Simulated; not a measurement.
SrMg:

```
CELL_PARAMETERS angstrom
3.90000 0.00000 0.00000
0.00000 3.90000 0.00000
0.00000 0.00000 3.90000
ATOMIC_POSITIONS crystal
Sr 0.50000 0.50000 0.50000
Mg 0.00000 0.00000 0.00000
```

Base run:

| Item | Value |
| --- | --- |
| Program | unnamed code |
| Functional | r2SCAN |
| Potentials or basis | built-in PAW |
| Cutoff | 500 eV |
| Density cutoff | 2000 eV |
| k mesh | 7 × 7 × 7 |
| Occupations | fermi-dirac, width 0.05 eV |
| Spin | spin-orbit coupling, no magnetisation |

Its results: band gap on the k mesh none (metal or under the smearing width); pressure 6.9 GPa.

Task: The run is repeated on the same cell with these changes: functional from r2SCAN to PBEsol; cutoff from 500 eV to 420 eV; density cutoff from 2000 eV to 1680 eV. What comes out?

Result: Band gap on the k mesh none (metal or under the smearing width); pressure 5.0 GPa.

Caveats: the PAW data sets come from PBE, with cores solved anew for the run's functional, which leaves a small shift of forces and pressure.

Not every run made on this cell is shown here.

Wall time of the runs with 2 atoms in the input: PBEsol band structure with spin-orbit coupling, 11 s on 2 threads of Arm Neoverse V1; r2SCAN band structure with spin-orbit coupling, 20 s on 2 threads of Arm Neoverse V2. This isn't a like-for-like benchmark. The hosts were shared, so the times are rough. The program was a development build.
